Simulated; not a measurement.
# Al2O3: tests of the settings

The task, for Al2O3: make a base run at the listed cell, then see how the functional moves the results, then test the set of potentials.

Program: an electronic-structure code. Level of theory: DFT PBE, scalar-relativistic, plane waves, PAW for the base; runs at other levels say so in their headings and inputs. These are calculated values, not measurements.

## 1. Starting point

It takes space group Cmc2_1 (No. 36, orthorhombic). Conventional cell: a = 9.671 Å, b = 5.504 Å, c = 4.925 Å, α = 90.00°, β = 90.00°, γ = 90.00°. Al (site symmetry 1) is surrounded by 4 O at 1.68 to 1.80 Å. O (site symmetry m) is surrounded by 2 Al at 1.68 Å. O (site symmetry 1) is surrounded by 3 Al at 1.78 to 1.80 Å.

Structure file:

```
CELL_PARAMETERS angstrom
4.83556 -2.75217 0.00000
4.83556 2.75217 0.00000
0.00000 0.00000 4.92453
ATOMIC_POSITIONS crystal
Al 0.99233 0.67136 0.93177
Al 0.32864 0.00767 0.93177
Al 0.67136 0.99233 0.43177
Al 0.00767 0.32864 0.43177
O 0.78090 0.21910 0.48915
O 0.89894 0.65884 0.58752
O 0.34116 0.10106 0.58752
O 0.65884 0.89894 0.08752
O 0.10106 0.34116 0.08752
O 0.21910 0.78090 0.98915
```

Source of the structure: the Materials Project (structure only). It is taken as it stands there.

## 2. Quick check of gap, pressure and forces

Input file input.yaml:

```yaml
crystal:
  lattice:
    - [4.83555843, -2.75216853, 0.0]
    - [4.83555843, 2.75216853, 0.0]
    - [0.0, 0.0, 4.92453293]
  atoms:
    - { symbol: Al, position: [0.99232898, 0.67136322, 0.93177223] }
    - { symbol: Al, position: [0.32863678, 0.00767102, 0.93177223] }
    - { symbol: Al, position: [0.67136322, 0.99232898, 0.43177223] }
    - { symbol: Al, position: [0.00767102, 0.32863678, 0.43177223] }
    - { symbol: O, position: [0.78089821, 0.21910179, 0.4891512] }
    - { symbol: O, position: [0.89893713, 0.65883601, 0.58752217] }
    - { symbol: O, position: [0.34116399, 0.10106287, 0.58752217] }
    - { symbol: O, position: [0.65883601, 0.89893713, 0.08752217] }
    - { symbol: O, position: [0.10106287, 0.34116399, 0.08752217] }
    - { symbol: O, position: [0.21910179, 0.78089821, 0.9891512] }
basis:
  ecutwfc: 420
kpoints:
  mp_grid: { grid: [4, 4, 4] }
hamiltonian:
  xc: pbe
scf:
  occupations: { method: gaussian, width: 0.1 }
output:
  forces: true
  stress: true
  eigenvalues: true
```

Started as:

```console
dft run input.yaml --threads 2 --pin off --max-ram 5120MiB --backend cpu --events-out ev --progress --plain --runs-dir out
```

Output, cut to the lines that bear on the results:

```text
Warning: RAYON_NUM_THREADS=2 ignored (pool sized by the plan → 2); use --threads N
[...]
Pseudopotentials: kind: paw
Pseudopotential: Al, paw, valence charge 3, recommended cutoff 420 eV (normal), Al.paw
Pseudopotential: O, paw, valence charge 6, recommended cutoff 420 eV (normal), O.paw
Functional definition: PBE
[...]
Crystal: 10 atoms, lattice volume = 131.074 Å³
Basis set: ecut = 420 eV, 2557 PW (Γ), exchange–correlation on 80×80×72 points (8 copies of the dense FFT grid, shifted against one another)
Bands: 34, of which v1, the nominal top of the filled ones, is band 24 counted from 1 (23 counted from 0)
Symmetry: 4 space group operations
Space group: Cmc21 (ITA 36), of the structure as read, at distance tolerance 5.1e-5 Å
k-points: 21 of 64 (time reversal used)
[...]
SCF iter   1: F=—  HF=-5569.102270 eV  |F-HF|=—  |Δ(HF+E_count)|=         —  Δρ=1.40e-3  dr2=1.56e-3  ethr=1.77e-3  ⟨swp⟩=6.6  Hψ=3653  notcnv=0  defer=15
[...]
SCF iter   7: F=-5569.104751 eV  HF=-5569.104751 eV  |F-HF|=1.47e-8  |Δ(HF+E_count)|=   1.86e-8  Δρ=5.35e-6  dr2=2.94e-8  ethr=2.08e-10  ⟨swp⟩=4.0  Hψ=2227  notcnv=0
[...]
SCF converged after 7 iterations
Free energy (F): -5569.104751 eV
[...]
E sigma→0 (E₀):  -5569.104751 eV
Fermi energy:    4.896737 eV
[...]
--- Forces (eV/Å), atoms counted from 1 ---
  atom   1  Al     0.08090545    -0.02572081    -0.02541981
  atom   2  Al    -0.08090545    -0.02572081    -0.02541981
  atom   3  Al     0.08090545     0.02572081    -0.02541981
  atom   4  Al    -0.08090545     0.02572081    -0.02541981
  atom   5  O      0.00000000     0.13982283     0.09987763
  atom   6  O      0.00124255    -0.01073497    -0.02452088
  atom   7  O     -0.00124255    -0.01073497    -0.02452088
  atom   8  O      0.00124255     0.01073497    -0.02452088
[...]
--- Stress (GPa, compression-positive) ---
        4.615378       0.000000       0.000000
        0.000000       4.539880       0.000000
        0.000000       0.000000       4.696813
  P = ⅓ Tr σ = 4.6174 GPa (46.174 kbar)
--- Band table (eV; the first three rows and the last of 21) ---
[...]
```

It took 5.2 s on 2 threads of Intel Xeon at 2.70GHz, shared host; peak memory 0.39 GiB.

Read-out: pressure 4.6 GPa, largest force 0.17 eV/Å, gap on this mesh 4.35 eV. The gap decides the next run's mesh: 6×6×6 points and a smearing of 0.02 eV.

## 3. The base run, for reference

Changes to input.yaml since step 2:

```diff
@@ -19,3 +19,3 @@
 kpoints:
-  mp_grid: { grid: [4, 4, 4] }
+  mp_grid: { grid: [6, 6, 6] }
 hamiltonian:
@@ -23,3 +23,3 @@
 scf:
-  occupations: { method: gaussian, width: 0.1 }
+  occupations: { method: gaussian, width: 0.02 }
 output:
@@ -28 +28,6 @@
   eigenvalues: true
+  populations: true
+  write_density: true
+  write_potential: true
+  elf: true
+  volumetric_format: npy
```

Started as:

```console
dft run input.yaml --threads 2 --pin off --max-ram 5120MiB --backend cpu --events-out ev --progress --plain --runs-dir out
```

Output, cut to the lines that bear on the results:

```text
Warning: RAYON_NUM_THREADS=2 ignored (pool sized by the plan → 2); use --threads N
[...]
[... 4 set-up lines as earlier in the session ...]
[...]
Crystal: 10 atoms, lattice volume = 131.074 Å³
Basis set: ecut = 420 eV, 2557 PW (Γ), exchange–correlation on 80×80×72 points (8 copies of the dense FFT grid, shifted against one another)
Bands: 34, of which v1, the nominal top of the filled ones, is band 24 counted from 1 (23 counted from 0)
[... 2 set-up lines as earlier in the session ...]
k-points: 52 of 216 (time reversal used)
[...]
  atom   2  Al    -0.08096066    -0.02571658    -0.02538222
  atom   3  Al     0.08096066     0.02571658    -0.02538222
  atom   4  Al    -0.08096066     0.02571658    -0.02538222
  atom   5  O      0.00000000     0.13980577     0.09991127
  atom   6  O      0.00124166    -0.01071041    -0.02457276
  atom   7  O     -0.00124166    -0.01071041    -0.02457276
  atom   8  O      0.00124166     0.01071041    -0.02457276
[...]
--- Stress (GPa, compression-positive) ---
        4.614379       0.000000       0.000000
        0.000000       4.539863       0.000000
        0.000000       0.000000       4.699178
  P = ⅓ Tr σ = 4.6178 GPa (46.178 kbar)
--- Band table (eV; the first three rows and the last of 52) ---
[...]
--- Löwdin populations: 10 sites ---
  site symbol       q [e]
     0     Al      1.6004
     1     Al      1.6004
     2     Al      1.6004
     3     Al      1.6004
     4      O      6.8821
     5      O      6.8589
     6      O      6.8589
     7      O      6.8589
     8      O      6.8589
     9      O      6.8821
  spilling = 0.008305 (of n_electrons = 48.000000)
```

Wall time 19 s (2 threads of Intel Xeon at 2.70GHz, shared host); peak memory 0.49 GiB.

Per atom:

```tsv
atom	Löwdin electrons
Al1	1.60
Al2	1.60
Al3	1.60
Al4	1.60
O5	6.88
O6	6.86
O7	6.86
O8	6.86
O9	6.86
O10	6.88
```

The Löwdin counts miss 0.40 of the 48 electrons, which the atomic orbitals do not span, so they are no charges.

Axes a, b and c in the maps are those of this run's conventional cell (a, b, c = 9.671, 5.504, 4.925 Å).

Density in a lattice plane of the grid's cell (edges 9.67 and 5.50 Å, at 0.088 of the third edge), which holds O.

Values in e/Å³, 6 rows by 12 columns:
```
2.30 0.45 0.11 0.23 0.10 0.02 0.01 0.02 0.10 0.23 0.11 0.45
0.76 0.20 0.25 4.64 2.03 0.07 0.01 0.07 2.03 4.64 0.25 0.20
0.02 0.02 0.10 1.15 0.74 0.10 0.09 0.10 0.74 1.15 0.10 0.02
0.01 0.02 0.10 0.23 0.11 0.45 2.30 0.45 0.11 0.23 0.10 0.02
0.01 0.07 2.03 4.64 0.25 0.20 0.76 0.20 0.25 4.64 2.03 0.07
0.09 0.10 0.74 1.15 0.10 0.02 0.02 0.02 0.10 1.15 0.74 0.10
```
Columns run along the first of these edges and rows up along the second, over one cell in 12 and 6 even steps from the bottom left corner. Atoms in the plane (fractional): O at (0.28, 0.62), O at (0.78, 0.12), O at (0.22, 0.12), O at (0.72, 0.62).

ELF in the same plane.

Ten even steps from ' ' (0.00) to '@' (0.84):
```
%%##==..--++==..                  ..==++--..==##
@@@@%%::  ..----::..          ..::----..  ::%%@@
@@@@%%::::%%@@@@%%++..      ..++%%@@@@%%::::%%@@
@@%%++  ++@@%%**@@%%::      ::%%@@**%%@@++  ++%%
**++..  ++@@%%++@@##..      ..##@@++%%@@++  ..++
        --%%@@@@@@==  ..--..  ==@@@@@@%%--      
          ..==++--..==##%%##==..--++==..        
      ..::----..  ::%%@@@@@@%%::  ..----::..    
    ..++%%@@@@%%::::%%@@@@@@%%::::%%@@@@%%++..  
    ::%%@@**%%@@++  ++%%@@%%++  ++@@%%**@@%%::  
    ..##@@++%%@@++  ..++**++..  ++@@%%++@@##..  
--..  ==@@@@@@%%--              --%%@@@@@@==  ..
```
Columns run along the first of these edges and rows up along the second, over one cell in 24 and 12 even steps from the bottom left corner. Atoms in the plane (fractional): O at (0.28, 0.62), O at (0.78, 0.12), O at (0.22, 0.12), O at (0.72, 0.62).

Both are smooth fields of the valence electrons: close to the nuclei they are not physical.

The highest ELF values outside the cores: 0.86 on the O–Al line, 0.7 Å from O; 0.86 in the shell around O, 0.7 Å from O.

This run gives -556.9105 eV/atom at zero smearing, pressure 4.62 GPa, largest force 0.172 eV/Å and a gap of 4.35 eV on the mesh.

## 4. Functional: LDA

Changes to input.yaml since step 3:

```diff
@@ -21,3 +21,3 @@
 hamiltonian:
-  xc: pbe
+  xc: lda
 scf:
@@ -28,3 +28,2 @@
   eigenvalues: true
-  populations: true
   write_density: true
```

Started as:

```console
dft run input.yaml --threads 2 --pin off --max-ram 5120MiB --backend cpu --events-out ev --progress --plain --runs-dir out
```

Output, cut to the lines that bear on the results:

```text
Warning: RAYON_NUM_THREADS=2 ignored (pool sized by the plan → 2); use --threads N
[...]
[... 3 set-up lines as earlier in the session ...]
Functional definition: SPW92
[...]
Crystal: 10 atoms, lattice volume = 131.074 Å³
Basis set: ecut = 420 eV, 2557 PW (Γ)
Bands: 34, of which v1, the nominal top of the filled ones, is band 24 counted from 1 (23 counted from 0)
[... 2 set-up lines as earlier in the session ...]
k-points: 52 of 216 (time reversal used)
[...]
SCF iter   1: F=—  HF=-5398.143398 eV  |F-HF|=—  |Δ(HF+E_count)|=         —  Δρ=1.31e-2  dr2=2.18e-1  ethr=1.77e-3  ⟨swp⟩=6.9  Hψ=9139  notcnv=0  defer=9
[...]
SCF iter   7: F=-5398.078417 eV  HF=-5398.078417 eV  |F-HF|=1.66e-8  |Δ(HF+E_count)|=   7.42e-7  Δρ=4.49e-6  dr2=4.75e-8  ethr=2.08e-10  ⟨swp⟩=13.1  Hψ=13593  notcnv=0
[...]
SCF converged after 7 iterations
Free energy (F): -5398.078417 eV
[...]
E sigma→0 (E₀):  -5398.078417 eV
Fermi energy:    4.434052 eV
[...]
--- Forces (eV/Å), atoms counted from 1 ---
  atom   1  Al     0.09580652    -0.00875744     0.00686305
  atom   2  Al    -0.09580652    -0.00875744     0.00686305
  atom   3  Al     0.09580652     0.00875744     0.00686305
  atom   4  Al    -0.09580652     0.00875744     0.00686305
  atom   5  O      0.00000000    -0.10482357    -0.04328885
  atom   6  O     -0.02972707     0.02733988     0.01478395
  atom   7  O      0.02972707     0.02733988     0.01478395
  atom   8  O     -0.02972707    -0.02733988     0.01478395
[...]
--- Stress (GPa, compression-positive) ---
       -2.879138       0.000000       0.000000
        0.000000      -2.178833       0.000000
        0.000000       0.000000      -2.255710
  P = ⅓ Tr σ = -2.4379 GPa (-24.379 kbar)
--- Band table (eV; the first three rows and the last of 52) ---
[...]
```

It took 17 s on 2 threads of Intel Xeon at 2.70GHz, shared host; peak memory 0.47 GiB.

Axes a, b and c in the maps are those of this run's conventional cell (a, b, c = 9.671, 5.504, 4.925 Å).

Density in a lattice plane of the grid's cell (edges 9.67 and 5.50 Å, at 0.088 of the third edge), which holds O.

Values in e/Å³, 6 rows by 12 columns:
```
2.28 0.45 0.11 0.23 0.11 0.02 0.01 0.02 0.11 0.23 0.11 0.45
0.75 0.20 0.25 4.63 2.01 0.07 0.02 0.07 2.01 4.63 0.25 0.20
0.02 0.02 0.10 1.14 0.73 0.10 0.09 0.10 0.73 1.14 0.10 0.02
0.01 0.02 0.11 0.23 0.11 0.45 2.28 0.45 0.11 0.23 0.11 0.02
0.02 0.07 2.01 4.63 0.25 0.20 0.75 0.20 0.25 4.63 2.01 0.07
0.09 0.10 0.73 1.14 0.10 0.02 0.02 0.02 0.10 1.14 0.73 0.10
```
Columns run along the first of these edges and rows up along the second, over one cell in 12 and 6 even steps from the bottom left corner. Atoms in the plane (fractional): O at (0.28, 0.62), O at (0.78, 0.12), O at (0.22, 0.12), O at (0.72, 0.62).

ELF in the same plane.

Values, 6 rows by 12 columns:
```
0.81 0.72 0.03 0.26 0.24 0.02 0.01 0.02 0.24 0.26 0.03 0.72
0.81 0.45 0.45 0.70 0.83 0.18 0.01 0.18 0.83 0.70 0.45 0.45
0.09 0.01 0.32 0.83 0.78 0.07 0.27 0.07 0.78 0.83 0.32 0.01
0.01 0.02 0.24 0.26 0.03 0.72 0.81 0.72 0.03 0.26 0.24 0.02
0.01 0.18 0.83 0.70 0.45 0.45 0.81 0.45 0.45 0.70 0.83 0.18
0.27 0.07 0.78 0.83 0.32 0.01 0.09 0.01 0.32 0.83 0.78 0.07
```
Columns run along the first of these edges and rows up along the second, over one cell in 12 and 6 even steps from the bottom left corner. Atoms in the plane (fractional): O at (0.28, 0.62), O at (0.78, 0.12), O at (0.22, 0.12), O at (0.72, 0.62).

Both are smooth fields of the valence electrons: close to the nuclei they are not physical.

Outside the cores ELF peaks at 0.86 on the O–Al line, 0.7 Å from O; 0.86 in the shell around O, 0.7 Å from O.

This run gives -539.8078 eV/atom at zero smearing, pressure -2.44 GPa, largest force 0.113 eV/Å and a gap of 4.18 eV on the mesh.

(Continued in part 2 of 2.)
